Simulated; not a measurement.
# ZnCu3: a test of stability by relaxation, part 3 of 4

Aim: for ZnCu3, relax the cell and break the symmetry and see whether a relaxation comes back.

DFT PBEsol, scalar-relativistic, plane waves, PAW. The steps go on from the part before.

### Step 4. The undisturbed cell

input.yaml reads:

```yaml
crystal:
  lattice:
    - [2.5652645702, 0.0, 0.0]
    - [-1.2826322851, 2.2215842852, 0.0]
    - [0.0, 0.0, 8.2904451918]
  atoms:
    - { symbol: Zn, position: [0.6666666667, 0.3333333333, 0.0] }
    - { symbol: Cu, position: [0.6666666667, 0.3333333333, 0.5] }
    - { symbol: Cu, position: [0.3333333333, 0.6666666667, 0.2545737209] }
    - { symbol: Cu, position: [0.3333333333, 0.6666666667, 0.7454262791] }
basis:
  ecutwfc: 420
kpoints:
  mp_grid: { grid: [18, 18, 4] }
hamiltonian:
  xc: pbesol
scf:
  occupations: { method: gaussian, width: 0.15 }
output:
  forces: true
  stress: true
  eigenvalues: true
  write_density: true
  write_potential: true
  elf: true
  volumetric_format: npy
```

Launch:

```
dft run input.yaml --threads 2 --pin off --max-ram 5120MiB --backend cpu --events-out ev --progress --plain --runs-dir out
```

The program printed:

```text
Warning: RAYON_NUM_THREADS=2 ignored (pool sized by the plan → 2); use --threads N
Engine: dft, aarch64-unknown-linux-gnu
Pseudopotentials: kind: paw
Pseudopotential: Zn, paw, valence charge 12, recommended cutoff 420 eV (normal), Zn.paw
Pseudopotential: Cu, paw, valence charge 19, recommended cutoff 420 eV (normal), Cu.paw
Functional definition: PBEsol
  exchange = pbesol_x
  correlation = pbesol_c
Crystal: 4 atoms, lattice volume = 47.247 Å³
Basis set: ecut = 420 eV, 945 PW (Γ), exchange–correlation on 36×36×120 points (8 copies of the dense FFT grid, shifted against one another)
Bands: 42, of which v1, the nominal top of the filled ones, is band 35 counted from 1 (34 counted from 0)
Symmetry: 12 space group operations
Space group: P-6m2 (ITA 187), of the structure as read, at distance tolerance 3.6e-5 Å
k-points: 111 of 1296 (time reversal used)
Non-local potential: Zn, projectors of the file, l = 0: 2, l = 1: 2, l = 2: 3, l = 3: 1
Non-local potential: Cu, projectors of the file, l = 0: 3, l = 1: 2, l = 2: 3, l = 3: 1
PAW form: soft (Blöchl's): semilocal exchange-correlation on the pseudo side does not see the compensation charge
PAW frozen core: Zn, regenerated for the run's functional, and the local potential with it (the file was generated under x = pbe(κ = 0.804, μ = 0.2195149727645171), c = pbe(β = 0.06672455060314922))
PAW frozen core: Cu, regenerated for the run's functional, and the local potential with it (the file was generated under x = pbe(κ = 0.804, μ = 0.2195149727645171), c = pbe(β = 0.06672455060314922))
PAW one-centre angular grid: Zn, 590 points (default); XC on 64 Gauss nodes
PAW one-centre angular grid: Cu, 590 points (default); XC on 64 Gauss nodes
Initial density: superposition of atomic densities (neutral atoms: chi_scale 0, normalization atom), corrected by the library's trained network
Initial wavefunctions: pseudopotential atomic-orbital guess
Functional: x = pbesol(κ = 0.804, μ = 0.12345679012345678), c = pbesol(β = 0.046)
SCF iter   1: F=—  HF=-23047.354376 eV  |F-HF|=—  |Δ(HF+E_count)|=         —  Δρ=1.95e-2  dr2=9.58e-2  ethr=1.77e-3  ⟨swp⟩=5.5  Hψ=16274  notcnv=0  defer=20
preconditioner: auto → Kerker (q_TF=auto, 2.906 Å⁻¹)  [metal: Δε(μ)=0.007 eV  Ē_g=11.385 eV  σ=0.150 eV  W_gap=0.03  n_scr=12 (ndim 8)  ℏωp=36.2 eV  f_vac=0.000  D(μ)=1.50/eV (n_scr^D=6)]
SCF iter   2: F=—  HF=-23047.334842 eV  |F-HF|=—  |Δ(HF+E_count)|=   1.95e-2  Δρ=2.40e-3  dr2=3.57e-3  ethr=1.39e-4  ⟨swp⟩=2.0  Hψ=7830  notcnv=0  defer=180
SCF iter   3: F=—  HF=-23047.333778 eV  |F-HF|=—  |Δ(HF+E_count)|=   1.06e-3  Δρ=2.30e-3  dr2=2.69e-3  ethr=5.17e-6  ⟨swp⟩=2.3  Hψ=8074  notcnv=0  defer=180
SCF iter   4: F=—  HF=-23047.333042 eV  |F-HF|=—  |Δ(HF+E_count)|=   7.36e-4  Δρ=3.93e-4  dr2=2.84e-4  ethr=3.90e-6  ⟨swp⟩=2.3  Hψ=6208  notcnv=0  defer=180
SCF iter   5: F=—  HF=-23047.333077 eV  |F-HF|=—  |Δ(HF+E_count)|=   3.53e-5  Δρ=3.82e-4  dr2=1.48e-4  ethr=4.11e-7  ⟨swp⟩=2.6  Hψ=6818  notcnv=0  defer=180
SCF iter   6: F=—  HF=-23047.333046 eV  |F-HF|=—  |Δ(HF+E_count)|=   3.12e-5  Δρ=1.15e-4  dr2=2.14e-5  ethr=2.14e-7  ⟨swp⟩=2.0  Hψ=5114  notcnv=0  defer=180
SCF iter   7: F=—  HF=-23047.333056 eV  |F-HF|=—  |Δ(HF+E_count)|=   1.01e-5  Δρ=4.48e-5  dr2=1.68e-6  ethr=3.10e-8  ⟨swp⟩=2.0  Hψ=6856  notcnv=0  defer=180
SCF iter   8: F=—  HF=-23047.333056 eV  |F-HF|=—  |Δ(HF+E_count)|=   2.36e-7  Δρ=1.47e-5  dr2=1.50e-7  ethr=2.44e-9  ⟨swp⟩=2.6  Hψ=6800  notcnv=0  defer=180
SCF iter   9: F=-23047.333055 eV  HF=-23047.333056 eV  |F-HF|=8.46e-8  |Δ(HF+E_count)|=   2.42e-9  Δρ=1.27e-5  dr2=6.40e-8  ethr=1.45e-10  ⟨swp⟩=11.5  Hψ=33307  notcnv=0
SCF 1 converged in 9 iterations: F = -23047.333055 eV  dr2 = 6.40e-8
SCF converged after 9 iterations
Free energy (F): -23047.333055 eV
Harris-Foulkes:  -23047.333056 eV  (|F-HF|=8.46e-8)
Internal energy: -23047.315935 eV  (E = F + TS)
E sigma→0 (E₀):  -23047.324495 eV
Entropy (-TS):   -0.017120 eV (-4.280 meV/atom)
Fermi energy:    16.219669 eV
--- Per-component energies (eV) ---
  E_band       = -1005.456102
  E_kinetic    = 1034.010931
  E_local      = -14483.756439  (includes V_loc(G=0)·N_el)
  E_nonlocal   = 1784.692170
  E_hartree    = 6398.644382
  E_xc         = -405.365832
  E_vxc        = -402.065816  (∫ρ·V_xc dr)
  E_paw        = -6664.769395  (= ΣΔE_a)
  E_vpaw       = -1735.621522  (= ΣTr[D̂ρ^β])
  E_aug_tail   = 0.000396  (compensation charges beyond the density's cutoff)
  E_ewald      = -10712.188109
  E_core_change = 1.415961  (= ΣΔE_core)
  E_smearing   = -0.017120  (= −TS)
  E_closure    = 0.000000  (closes the sum)
  Σ components = -23047.333055   (vs F -23047.333055, Δ=0.00e0)
--- Forces (eV/Å), atoms counted from 1 ---
  atom   1  Zn    -0.00000000    -0.00000000    -0.00000000
  atom   2  Cu     0.00000000     0.00000000    -0.00000000
  atom   3  Cu    -0.00000000     0.00000000    -0.00611662
  atom   4  Cu     0.00000000     0.00000000     0.00611662
  max |Σ_I F_I| component: 2.31e-17 eV/Å
--- Stress (GPa, compression-positive) ---
        0.107980      -0.000000       0.000000
        0.000000       0.107980      -0.000000
        0.000000      -0.000000      -0.117850
  P = ⅓ Tr σ = 0.0327 GPa (0.327 kbar)
--- Band table (eV; the first three rows and the last of 111) ---
  k-point 0: bands = ["-96.2681", "-96.2680", "-96.0421", "-53.8272", "-53.8192", "-53.7339", "-53.7339", "-53.7337", "-53.7337", "-53.5743", "-53.5135", "-53.5135", "5.5946", "7.4773", "8.4178", "8.4178", "8.4631", "8.7109", "9.0215", "9.0215", "11.3004", "12.5883", "13.0706", "13.0706", "13.0912", "13.1045", "13.1045", "13.2778", "13.2778", "13.7259", "13.7259", "14.0264", "14.0264", "14.3709", "14.3709", "14.5349", "18.9498", "27.9532", "27.9980", "36.0520", "36.0520", "36.3887"]
  k-point 1: bands = ["-96.2681", "-96.2680", "-96.0421", "-53.8273", "-53.8191", "-53.7339", "-53.7339", "-53.7337", "-53.7337", "-53.5743", "-53.5135", "-53.5135", "5.6622", "7.3054", "7.9788", "8.4178", "8.4178", "9.0215", "9.0215", "9.5867", "11.1901", "12.6291", "13.0646", "13.0646", "13.0951", "13.1142", "13.1142", "13.2765", "13.2765", "13.7194", "13.7194", "13.9192", "14.0295", "14.0295", "14.3718", "14.3718", "19.9714", "25.0309", "31.1436", "36.1020", "36.1020", "36.3758"]
  k-point 2: bands = ["-96.2681", "-96.2680", "-96.0421", "-53.8273", "-53.8191", "-53.7339", "-53.7339", "-53.7337", "-53.7337", "-53.5743", "-53.5135", "-53.5135", "5.7441", "7.0872", "7.8659", "8.4178", "8.4178", "9.0215", "9.0215", "10.3536", "10.8755", "12.7281", "13.0605", "13.0605", "13.1221", "13.1221", "13.1519", "13.2553", "13.2752", "13.2752", "13.7129", "13.7129", "14.0326", "14.0326", "14.3728", "14.3728", "21.6722", "22.8586", "34.2036", "34.7425", "36.1583", "36.1583"]
  k-point 110: bands = ["-96.2581", "-96.2581", "-96.0324", "-53.8111", "-53.8083", "-53.7928", "-53.7902", "-53.7897", "-53.7894", "-53.5688", "-53.5686", "-53.5669", "8.3150", "8.3219", "8.3223", "8.3949", "8.6991", "12.0041", "12.0080", "12.2569", "12.3441", "12.4042", "12.6590", "12.7063", "12.7156", "12.7722", "13.0215", "13.6959", "13.9062", "14.0420", "14.0843", "14.4337", "17.5420", "18.0557", "18.2921", "19.3367", "19.5406", "19.6297", "23.0000", "23.1237", "23.1853", "23.7614"]
```

Run time: 15 s. Hardware: 2 threads of Arm Neoverse V1, shared host; peak memory 0.44 GiB.

Density in a lattice plane of the grid's cell (edges 2.57 and 8.29 Å, at 0.333 of the third edge), which holds Zn and Cu.

Ten even steps from '0' (0.21 e/Å³) to '9' (55.97 e/Å³):
```
00000100
00000000
00000000
00000000
00000000
00000000
00000000
00000000
00000210
00002971
00000210
00000000
00000000
00000000
00000000
00000000
00000000
00000000
00000100
00001640
```
Columns run along the first of these edges and rows up along the second, over one cell in 8 and 20 even steps from the bottom left corner. Atoms in the plane (fractional): Zn at (0.67, 0.00), Cu at (0.67, 0.50).

ELF in the same plane.

Ten even steps from ' ' (0.00) to '@' (0.88):
```
::--::::      ..
::----::::::::::
::::::::--------
......::::----::
..::::..::----::
......::::----::
::::::::::::::::
::::::::..::::..
..::::::--++==::
..::::::++@@%%--
..::::::--++==::
::::::::..::::..
::::::::::::::::
......::::----::
..::::..::----::
......::::----::
::::::::--------
::----::::::::::
::--::::      ..
::::::..        
```
Columns run along the first of these edges and rows up along the second, over one cell in 8 and 20 even steps from the bottom left corner. Atoms in the plane (fractional): Zn at (0.67, 0.00), Cu at (0.67, 0.50).

Both are smooth fields of the valence electrons: close to the nuclei they are not physical.

The reference gives a free energy of -23047.3331 eV, pressure 0.03 GPa, largest force 0.006 eV/Å and gap on the mesh none (metal).

### Step 5. Changing settings: hubbard.sites [{species: Cu, l: d, u_eff: 1.0}], hubbard.double_counting amf, scf.algorithm density_mixing

input.yaml, as its differences from that of step 4:

```diff
@@ -16,11 +16,9 @@
   xc: pbesol
+  hubbard: { sites: [{ species: Cu, l: d, u_eff: 1.0 }], double_counting: amf }
 scf:
   occupations: { method: gaussian, width: 0.15 }
+  algorithm: density_mixing
 output:
   forces: true
+  eigenvalues: true
   stress: true
-  eigenvalues: true
-  write_density: true
-  write_potential: true
-  elf: true
-  volumetric_format: npy
```

Launch:

```
dft run input.yaml --threads 2 --pin off --max-ram 5120MiB --backend cpu --events-out ev --progress --plain --runs-dir out
```

The program printed, shortened:

```text
Warning: RAYON_NUM_THREADS=2 ignored (pool sized by the plan → 2); use --threads N
Zn: projections on atomic orbitals take those of the free atom [Ar] 3d10 4s2, of charge +0.00 (hamiltonian.pseudopotentials.projection_atoms); the dataset's partial waves leave at most 6.8e-7 of an orbital's norm unspanned inside its sphere
[...]
  atom   1  Zn     0.00000000    -0.00000000    -0.00000000
  atom   2  Cu     0.00000000    -0.00000000    -0.00000000
  atom   3  Cu     0.00000000     0.00000000    -0.00627582
  atom   4  Cu    -0.00000000     0.00000000     0.00627582
[...]
--- Stress (GPa, compression-positive) ---
        0.104405      -0.000000       0.000000
       -0.000000       0.104405      -0.000000
        0.000000      -0.000000      -0.111582
  P = ⅓ Tr σ = 0.0324 GPa (0.324 kbar)
--- Band table (eV; the first three rows and the last of 111) ---
[...]
Occupation matrices written to <dir>
```

Run time: 19 s. Hardware: 2 threads of Arm Neoverse V1, shared host; peak memory 0.53 GiB.

```tsv
run	ending	energy change	pressure (GPa)	gap (eV)	force (eV/Å)	cycles	time
step 4	converged	0	0.0	0.00	0.01	9	15 s
variant	converged	0.0 meV/atom (U changed: no physical gain or loss)	0.0	0.00	0.01	14	19 s
```

Changing the Hubbard U and solver hardly moves the energy: 0.0 meV/atom.

### Step 6. Breaking the symmetry

Cell sheared at random, sigma 0.03, atoms nudged by 0.01 Å. Displacements in the unstrained cell, with the mean shift removed:

```tsv
atom	ux (Å)	uy (Å)	uz (Å)
Zn1	0.007	0.002	-0.003
Cu2	-0.004	0.006	0.002
Cu3	0.008	-0.014	0.000
Cu4	-0.011	0.006	0.001
```

Strain (xx, yy, zz, yz, xz, xy; engineering shear): (-0.0133, 0.0101, 0.0032, 0.0109, -0.0193, 0.0187).

(Continued in part 4 of 4.)
